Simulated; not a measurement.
# W3N4: field gradients as cell or settings change, part 2 of 4

Aim: follow the field gradients at the nuclei of W3N4 through further changes. The cell is a COD entry. Its positions were relaxed in an earlier run. Planned: z stretched by -2 %, ions relaxed; z stretched by -1 %, ions relaxed; z stretched by +1 %, ions relaxed; z stretched by +2 %, ions relaxed.

DFT, PBE, plane-wave PAW, default files, scalar-relativistic. Earlier steps stand in the parts before.

## 3. Z stretched by -1 %, ions relaxed

Input file input.yaml:

```yaml
crystal:
  lattice:
    - [4.122, 0.0, 0.0]
    - [0.0, 4.122, 0.0]
    - [0.0, 0.0, 4.08078]
  atoms:
    - { symbol: W, position: [0.5, 0.5, 0.0], spin: 2.0 }
    - { symbol: W, position: [0.0, 0.5, 0.5], spin: 2.0 }
    - { symbol: W, position: [0.5, 0.0, 0.5], spin: 2.0 }
    - { symbol: "N", position: [0.5, 0.5, 0.5] }
    - { symbol: "N", position: [0.5, 0.0, 0.0] }
    - { symbol: "N", position: [0.0, 0.5, 0.0] }
    - { symbol: "N", position: [0.0, 0.0, 0.5] }
magnetization:
  spin_polarized: true
kpoints:
  mp_grid: { grid: [11, 11, 11] }
scf:
  occupations: { method: fermi_dirac, width: 0.05 }
hamiltonian:
  xc: pbe
  pseudopotentials: { kind: paw }
output:
  forces: true
  stress: true
  populations: true
  efg:
    quadrupole_moments_barn: { "N": 0.02044 }
    contact_densities: true
relax:
  f_tol: 0.02
  max_steps: 60
```

Started as:

```
$ dft run input.yaml --threads 1 --pin off --max-ram 3072MiB --backend cpu --events-out ev --progress --plain --runs-dir out
```

The log of the run:

```text
Warning: output.stress: scf.convergence.dr2_threshold = 1e-7 eV (the SCF's general default) is looser than the 7e-10 eV advised for a printed stress (1e-10 eV for each atom of the cell: 7). What an SCF threshold leaves in a stress goes as its square root, and in the free energy as the threshold itself, and one threshold admits the most on a small cell: of the crystals measured, under no hybrid functional and no lock of the moments, on runs that ended without the residual-converged pass, on stresses that held no estimate of that error, the worst erred by over 100 MPa in a component at 1e-7 eV an atom and by under 5 at 1e-10. Every solve of this run answers to scf.convergence.dr2_threshold, and the tensor of one is reported: a single SCF on the reported geometry and on this run's grids (its basis.xc_grid and basis.ecutrho_ratio typed), with scf.convergence.dr2_threshold at 7e-10 eV or tighter, prints it and tightens no other solve. Else set scf.convergence.dr2_threshold to 7e-10 eV or tighter. The threshold is an SCF's pass mark: one that does not reach it within its budget of iterations ends unconverged, or closes short of it on a stop that the run arms, and scf.convergence.dr2_threshold's page says what that costs each kind of run
Warning: RAYON_NUM_THREADS=1 ignored (pool sized by the plan → 1); use --threads N
W: output.efg is read without spin–orbit coupling, which moves field gradients at and beside such atoms by some per cent and up to a factor of two; PAW files take it under magnetization.noncollinear and magnetization.spin_orbit
Engine: dft, x86_64-unknown-linux-gnu
Pseudopotentials: kind: paw
Pseudopotential: W, paw, valence charge 14, recommended cutoff 420 eV (normal), W.paw
Pseudopotential: N, paw, valence charge 5, recommended cutoff 420 eV (normal), N.paw
Functional definition: PBE
  parameter kappa = 0.804
  parameter beta = 0.06672455060314922
  exchange = pbe_x(kappa = kappa, mu = beta*pi^2/3)
  correlation = pbe_c(beta = beta)
Crystal: 7 atoms, lattice volume = 69.336 Å³
Basis set: ecut = 420 eV, 1357 PW (Γ), exchange–correlation on 60×60×60 points (8 copies of the dense FFT grid, shifted against one another)
Bands: 41, of which v1, the nominal top of the filled ones, is band 31 counted from 1 (30 counted from 0)
Symmetry: 16 space group operations
Space group: P4/mmm (ITA 123), of the structure as read, at distance tolerance 4.1e-5 Å
Magnetic group: BNS 123.339 (UNI 999), of the structure as read, at distance tolerance 4.1e-5 Å
k-points: 126 of 1331
Non-local potential: W, projectors of the file, l = 0: 3, l = 1: 2, l = 2: 2, l = 3: 1
Non-local potential: N, projectors of the file, l = 0: 2, l = 1: 2, l = 2: 1
PAW form: soft (Blöchl's): semilocal exchange-correlation on the pseudo side does not see the compensation charge
PAW one-centre angular grid: W, 590 points (default); XC on 64 Gauss nodes
PAW one-centre angular grid: N, 110 points (default); XC on 64 Gauss nodes
Initial density: superposition of atomic densities (chi_scale 0.1, normalization cell, long waves kept (reshape's long-wave potential 0.00 eV rms))
Starting moments: Σ|m| = 6 μB on 3 of 7 sites
Initial wavefunctions: pseudopotential atomic-orbital guess
Functional: x = pbe(κ = 0.804, μ = 0.2195149727645171), c = pbe(β = 0.06672455060314922)
SCF iter   1: F=—  HF=-32693.380379 eV  |F-HF|=—  |Δ(HF+E_count)|=         —  Δρ=9.30e-2 (↑9.30e-2 ↓8.10e-2)  dr2=2.06e1  dr2_m=7.70e-1  M=2.447 μB ∫|m|=2.796 μB  β_m=0.30  ethr=3.10e-3  ⟨swp⟩=6.5  Hψ=42621  notcnv=0
Mixer restart at iter 1: flushing history
preconditioner: auto → Kerker (q_TF=auto, 2.678 Å⁻¹)  [metal: Δε(μ)=0.003 eV  Ē_g=11.879 eV  σ=0.050 eV  W_gap=0.01  n_scr=26 (ndim 8)  ℏωp=27.5 eV  f_vac=0.000  D(μ)=3.25/eV (n_scr^D=26)]
spin=Collinear: Kerker preconditioning applied to the charge; magnetization (m = ρ↑ − ρ↓) channel mixes plain (no charge-response kernel on spin).
SCF iter   2: F=—  HF=-32690.023803 eV  |F-HF|=—  |Δ(HF+E_count)|=    3.36e0  Δρ=5.65e-2 (↑5.65e-2 ↓4.53e-2)  dr2=6.04e0  dr2_m=4.94e-1  M=2.001 μB ∫|m|=2.435 μB  β_m=0.48  ethr=3.10e-3  ⟨swp⟩=2.9  Hψ=20192  notcnv=0  defer=413
SCF iter   3: F=—  HF=-32689.357533 eV  |F-HF|=—  |Δ(HF+E_count)|=   6.66e-1  Δρ=2.03e-2 (↑2.03e-2 ↓1.92e-2)  dr2=1.92e-1  dr2_m=1.35e-1  M=1.187 μB ∫|m|=1.644 μB  β_m=0.74  ethr=3.10e-3  ⟨swp⟩=3.1  Hψ=20686  notcnv=0  defer=423
SCF iter   4: F=—  HF=-32690.312965 eV  |F-HF|=—  |Δ(HF+E_count)|=         —  Δρ=1.19e-2 (↑1.08e-2 ↓1.19e-2)  dr2=2.37e-2  dr2_m=7.87e-2  M=0.153 μB ∫|m|=0.373 μB  β_m=0.74  ethr=3.10e-4  ⟨swp⟩=2.7  Hψ=19568  notcnv=0  defer=482
Mixer restart at iter 4: flushing history
SCF iter   5: F=—  HF=-32690.307418 eV  |F-HF|=—  |Δ(HF+E_count)|=   5.55e-3  Δρ=5.10e-3 (↑5.10e-3 ↓4.80e-3)  dr2=9.19e-3  dr2_m=1.46e-2  M=0.067 μB ∫|m|=0.189 μB  β_m=0.87  ethr=3.82e-5  ⟨swp⟩=2.5  Hψ=18506  notcnv=0  defer=488
SCF iter   6: F=—  HF=-32690.310236 eV  |F-HF|=—  |Δ(HF+E_count)|=   2.82e-3  Δρ=1.29e-3 (↑6.53e-4 ↓1.29e-3)  dr2=3.19e-3  dr2_m=2.79e-4  M=0.006 μB ∫|m|=0.031 μB  β_m=0.89  ethr=1.48e-5  ⟨swp⟩=2.0  Hψ=18552  notcnv=0  defer=488
SCF iter   7: F=—  HF=-32690.310626 eV  |F-HF|=—  |Δ(HF+E_count)|=   3.90e-4  Δρ=5.23e-4 (↑5.23e-4 ↓3.45e-4)  dr2=7.36e-4  dr2_m=2.52e-5  M=-0.000 μB ∫|m|=0.007 μB  β_m=0.95  ethr=5.15e-6  ⟨swp⟩=1.9  Hψ=13620  notcnv=0  defer=486
SCF iter   8: F=—  HF=-32690.310904 eV  |F-HF|=—  |Δ(HF+E_count)|=   2.78e-4  Δρ=2.04e-4 (↑1.96e-4 ↓2.04e-4)  dr2=1.48e-4  dr2_m=4.81e-6  M=-0.001 μB ∫|m|=0.004 μB  β_m=0.96  ethr=1.19e-6  ⟨swp⟩=2.0  Hψ=15114  notcnv=0  defer=487
SCF iter   9: F=—  HF=-32690.310947 eV  |F-HF|=—  |Δ(HF+E_count)|=   4.30e-5  Δρ=9.82e-5 (↑9.82e-5 ↓8.99e-5)  dr2=1.57e-5  dr2_m=3.03e-6  M=-0.001 μB ∫|m|=0.003 μB  β_m=0.98  ethr=2.38e-7  ⟨swp⟩=2.0  Hψ=14959  notcnv=0  defer=487
SCF iter  10: F=—  HF=-32690.312547 eV  |F-HF|=—  |Δ(HF+E_count)|=   1.60e-3  Δρ=3.23e-5 (↑2.62e-5 ↓3.23e-5)  dr2=2.44e-6  dr2_m=1.24e-7  M=0.000 μB ∫|m|=0.000 μB  β_m=0.99  ethr=2.54e-8  ⟨swp⟩=3.2  Hψ=19958  notcnv=0  defer=487
SCF iter  11: F=—  HF=-32690.312547 eV  |F-HF|=—  |Δ(HF+E_count)|=   1.11e-7  Δρ=1.57e-5 (↑1.57e-5 ↓1.40e-5)  dr2=5.04e-7  dr2_m=8.03e-9  M=-0.000 μB ∫|m|=0.000 μB  β_m=0.88  ethr=3.94e-9  ⟨swp⟩=2.0  Hψ=14925  notcnv=0  defer=487
SCF iter  12: F=—  HF=-32690.312547 eV  |F-HF|=—  |Δ(HF+E_count)|=   1.04e-7  Δρ=5.35e-6 (↑5.32e-6 ↓5.35e-6)  dr2=1.14e-7  dr2_m=4.32e-10  M=-0.000 μB ∫|m|=0.000 μB  β_m=0.93  ethr=8.12e-10  ⟨swp⟩=2.0  Hψ=14923  notcnv=0  defer=487
SCF iter  13: F=—  HF=-32690.312547 eV  |F-HF|=—  |Δ(HF+E_count)|=   7.59e-8  Δρ=3.18e-6 (↑3.18e-6 ↓3.00e-6)  dr2=4.84e-8  dr2_m=3.40e-10  M=-0.000 μB ∫|m|=0.000 μB  β_m=0.96  ethr=1.84e-10  ⟨swp⟩=2.0  Hψ=14144  notcnv=0  defer=487
SCF iter  14: F=—  HF=-32690.312547 eV  |F-HF|=—  |Δ(HF+E_count)|=   2.66e-9  Δρ=1.07e-6 (↑1.07e-6 ↓9.85e-7)  dr2=3.53e-9  dr2_m=1.20e-10  M=0.000 μB ∫|m|=0.000 μB  β_m=0.98  ethr=7.81e-11  ⟨swp⟩=2.1  Hψ=16450  notcnv=0  defer=487
SCF iter  15: F=-32690.312547 eV  HF=-32690.312547 eV  |F-HF|=8.99e-10  |Δ(HF+E_count)|=   2.51e-9  Δρ=4.72e-7 (↑4.59e-7 ↓4.72e-7)  dr2=1.08e-9  dr2_m=5.90e-12  M=0.000 μB ∫|m|=0.000 μB  ethr=5.69e-12  ⟨swp⟩=1.1  Hψ=26486  notcnv=0
WARN: the starting moments were not kept: the SCF closed with an absolute magnetisation of 4.6e-6 μB, where they sum to 6 μB in size (3 sites). That is at most 0.1 of that sum. Measured as dr2_m measures the in/out step, that magnetisation stands 1.8e-12 eV from none, at or under the dr2_threshold of 1.0e-7 eV: it is no larger than a step whose dr2_m would equal this threshold. The system may hold no moment; this SCF shows only that its start led to no more than that. To try another start: raise the starting moments (crystal.atoms[].spin, magnetization.per_species, magnetization.initial_magnetization, or on a non-collinear deck that types none of these the spinor_matrix: blocks that start its atoms; where the total moment is fixed, keep their sum and leave initial_magnetization as it is; typed ones take the place of any that the run laid by itself, positive ones on a crystal's lanthanoids without a Hubbard term where scf.initial_density.shell_occupations: [] is typed) or, if the notice of its spin-set hold's release reads "site moments contracting" or "site moments show no strong build", lengthen the hold (scf.mixing.spin_hold: { on: { confirm: 4 } }). Each may lead to a state that holds a moment. A second SCF, from the converged charge density, with the starting moments and any scf.initial_density.shell_occupations laid on it anew, would have followed, and was not run: the deck does not ask for one (magnetization.retry_lost_moments is false, the default). To let it run, set magnetization.retry_lost_moments: true and run the deck again, where that key's refused combinations let it; where memory then withholds it, that run's warning says so.
SCF 1 converged in 15 iterations: F = -32690.312547 eV  dr2 = 1.08e-9
relax step   1: F+E_penalty+E_count = -32690.31254724 eV  Δ(F+E_penalty+E_count) = +0.000e0 eV  max|allowed force component| = 4.080e-29 eV/Å  Δτ_max = 0.0000 Å  (15 SCF iters, accepted)
NSCF: frozen V_eff on 126 k-points
the search or the solves at the SCF's close seem to have found levels that the self-consistency loop had missed (the run counts 1). By its estimate they hold under 1e-12 electrons; where the run keeps them, the occupations were computed again with them
SCF converged after 15 iterations
Magnetization: 0.0000 μB (31.0000 up, 31.0000 down)
Absolute magnetization: 0.0000 μB (∫|ρ↑−ρ↓|, with the PAW one-centre terms)
Spin contamination: 0.0000 ħ² per cell (⟨S²⟩ above its minimum at these occupations)
Per-site moments (μB) at R_I (Å): [(7.223804779955039e-7, 0.8416608750000001), (5.088044905919622e-7, 0.8416608750000001), (5.088044904889313e-7, 0.8416608750000001), (-6.013742503336211e-7, 0.8416608750000001), (-1.2777877913308496e-7, 0.8416608750000001), (-1.2777877906035948e-7, 0.8416608750000001), (-3.675209184969888e-8, 0.8501625)]
Free energy (F): -32690.312547 eV
Harris-Foulkes:  -32690.312547 eV  (|F-HF|=8.99e-10)
Internal energy: -32690.290360 eV  (E = F + TS)
E sigma→0 (E₀):  -32690.301454 eV
Entropy (-TS):   -0.022187 eV (-3.170 meV/atom)
Fermi energy:    20.628195 eV
--- Per-component energies (eV) ---
  E_band       = -198.564687
  E_kinetic    = 1901.208724
  E_local      = -2798.999324  (includes V_loc(G=0)·N_el)
  E_nonlocal   = 183.230196
  E_hartree    = 1000.004165
  E_xc         = -1047.944083
  E_vxc        = -1031.072334  (∫ρ·V_xc dr)
  E_paw        = -26197.938785  (= ΣΔE_a)
  E_vpaw       = -452.940541  (= ΣTr[D̂ρ^β])
  E_aug_tail   = 0.000249  (compensation charges beyond the density's cutoff)
  E_ewald      = -5729.851502
  E_smearing   = -0.022187  (= −TS)
  E_closure    = 0.000000  (closes the sum)
  Σ components = -32690.312547   (vs F -32690.312547, Δ=0.00e0)
--- Forces (eV/Å), atoms counted from 1 ---
  atom   1  W      0.00000000    -0.00000000     0.00000000
  atom   2  W      0.00000000     0.00000000     0.00000000
  atom   3  W     -0.00000000     0.00000000     0.00000000
  atom   4  N      0.00000000     0.00000000     0.00000000
  atom   5  N     -0.00000000    -0.00000000     0.00000000
  atom   6  N      0.00000000     0.00000000     0.00000000
  atom   7  N      0.00000000    -0.00000000     0.00000000
  max |Σ_I F_I| component: 6.78e-29 eV/Å
--- Stress (GPa, compression-positive) ---
       28.746748       0.000000       0.000000
        0.000000      28.746748       0.000000
        0.000000       0.000000      38.227390
  P = ⅓ Tr σ = 31.9070 GPa (319.070 kbar)
--- PAW observables at the nuclei: V_zz in 10²¹ V/m², potentials from the cell's mean, atoms counted from 1 ---
  atom   1  W  V_zz =    +7.818006   η = 0.0000   by run symmetry: allowed
            electrostatic potential = -14816.260077 V   contact ρ = 8821995.838848 e/Å³   contact ρ_s (e/Å³): all electrons -0.000040, valence -0.000033
  atom   2  W  V_zz =   +16.629036   η = 0.4669   by run symmetry: allowed
            electrostatic potential = -14816.250198 V   contact ρ = 8821997.681393 e/Å³   contact ρ_s (e/Å³): all electrons -0.000017, valence -0.000016
  atom   3  W  V_zz =   +16.629036   η = 0.4669   by run symmetry: allowed
            electrostatic potential = -14816.250198 V   contact ρ = 8821997.681393 e/Å³   contact ρ_s (e/Å³): all electrons -0.000017, valence -0.000016
  atom   4  N  V_zz =    -0.376976   η = 0.0000   by run symmetry: allowed   C_q = -0.1863 MHz
            electrostatic potential = -528.121992 V   contact ρ = 1413.001294 e/Å³   contact ρ_s (e/Å³): all electrons -0.000006, valence -0.000007
  atom   5  N  V_zz =    -0.361889   η = 0.6497   by run symmetry: allowed   C_q = -0.1789 MHz
            electrostatic potential = -529.581761 V   contact ρ = 1414.841787 e/Å³   contact ρ_s (e/Å³): all electrons +0.000000, valence +0.000000
  atom   6  N  V_zz =    -0.361889   η = 0.6497   by run symmetry: allowed   C_q = -0.1789 MHz
            electrostatic potential = -529.581761 V   contact ρ = 1414.841787 e/Å³   contact ρ_s (e/Å³): all electrons +0.000000, valence +0.000000
  atom   7  N  V_zz =    -0.246311   η = 0.0000   by run symmetry: allowed   C_q = -0.1217 MHz
            electrostatic potential = -529.594295 V   contact ρ = 1414.843378 e/Å³   contact ρ_s (e/Å³): all electrons +0.000001, valence +0.000001
--- Band table (eV; the first three rows and the last of 252) ---
  k-point 0 ↑: bands = ["-55.0313", "-54.9379", "-54.9363", "-19.8293", "-19.8162", "-19.8162", "-19.2309", "-19.2160", "-19.2160", "-19.0672", "-19.0594", "-19.0594", "0.5143", "2.8542", "3.9421", "4.0448", "13.9322", "13.9322", "14.0483", "14.7280", "14.7280", "14.7564", "16.1954", "16.1954", "16.2667", "17.1487", "17.1487", "17.1815", "18.3927", "18.3927", "18.4542", "19.7548", "19.7548", "19.7898", "20.3504", "20.4620", "22.2489", "23.6145", "23.7125", "23.7125", "24.9157"]
  k-point 1 ↑: bands = ["-55.0295", "-54.9381", "-54.9379", "-19.8183", "-19.8082", "-19.8082", "-19.2330", "-19.2186", "-19.2186", "-19.0847", "-19.0652", "-19.0652", "0.5902", "2.9171", "4.0179", "4.0495", "13.7796", "13.8702", "13.8702", "14.5854", "14.5854", "14.7850", "15.8215", "16.4145", "16.4145", "16.7136", "17.2153", "17.2153", "18.1077", "18.1077", "18.1367", "19.7139", "20.1384", "20.1384", "20.3954", "21.0969", "22.4996", "23.6153", "23.6566", "23.6566", "25.0065"]
  k-point 2 ↑: bands = ["-55.0245", "-54.9432", "-54.9379", "-19.7861", "-19.7857", "-19.7857", "-19.2386", "-19.2275", "-19.2275", "-19.1345", "-19.0803", "-19.0803", "0.8025", "3.0914", "4.0637", "4.2316", "13.0792", "13.7073", "13.7073", "14.3439", "14.3439", "14.8202", "14.8650", "15.6767", "16.6768", "16.6768", "17.5905", "17.5905", "17.6634", "17.6634", "17.7226", "19.5107", "20.4777", "20.8739", "20.8739", "22.1566", "22.9243", "23.4606", "23.4606", "23.6176", "25.1973"]
  k-point 125 ↓: bands = ["-54.9701", "-54.9678", "-54.9671", "-20.2956", "-19.6522", "-19.6511", "-19.6159", "-19.2119", "-19.1973", "-18.9479", "-18.9470", "-18.9456", "3.7070", "5.7547", "5.7936", "5.8359", "9.3587", "9.3760", "9.4201", "11.5406", "12.4209", "12.4487", "12.4571", "12.6045", "12.6749", "12.6814", "17.4849", "17.6971", "21.7228", "21.7712", "21.9648", "22.2264", "22.4858", "22.5180", "23.3542", "23.4964", "23.6356", "26.5449", "26.9100", "26.9551", "26.9624"]
--- Relaxed structure (1 steps of the walk, 1 accepted, 0 SCFs on fresh bases) ---
  F+E_penalty+E_count = -32690.31254724 eV   max|allowed force component| = 4.080e-29 eV/Å
  atoms:
    - { symbol: W, position: [0.5, 0.5, 0.0] }
    - { symbol: W, position: [0.0, 0.5, 0.5] }
    - { symbol: W, position: [0.5, 0.0, 0.5] }
    - { symbol: N, position: [0.5, 0.5, 0.5] }
    - { symbol: N, position: [0.5, 0.0, 0.0] }
    - { symbol: N, position: [0.0, 0.5, 0.0] }
    - { symbol: N, position: [0.0, 0.0, 0.5] }
--- Löwdin populations: 7 sites ---
  site symbol       q [e]    m [muB]
     0      W     13.0143     0.0000
     1      W     13.0076     0.0000
     2      W     13.0076     0.0000
     3      N      5.6474    -0.0000
     4      N      5.6808    -0.0000
     5      N      5.6808    -0.0000
     6      N      5.6889    -0.0000
  spilling = 0.004394 (of n_electrons = 62.000000)
```

Wall time 59 s (1 thread of Intel Xeon Platinum 8488C (Sapphire Rapids), shared host); peak memory 0.93 GiB.

No atom moved: the forces were under the tolerance from the start.

At the end: no gap over 0.1 eV on the mesh, largest force 0.000 eV/Å, pressure 31.9 GPa.

What changed since step 2 (V_zz in 10²¹ V/m²):

```
site  atoms  V_zz, step 2  V_zz, step 3  η, step 2  η, step 3
  W1      1          1.93          7.82       0.00       0.00
  W2   2, 3         19.95         16.63       0.80       0.47
  N4      4         -0.77         -0.38       0.00       0.00
  N5   5, 6         -0.77         -0.36       0.49       0.65
  N7      7         -0.41         -0.25       0.00       0.00
```

The sizes of the gradients above 0.15 moved by 51 % in the median, over a factor of two at the site that moves most (small gradients counted from 0.15; W1, 1.93 to 7.82).

[end of part 2 of 4]
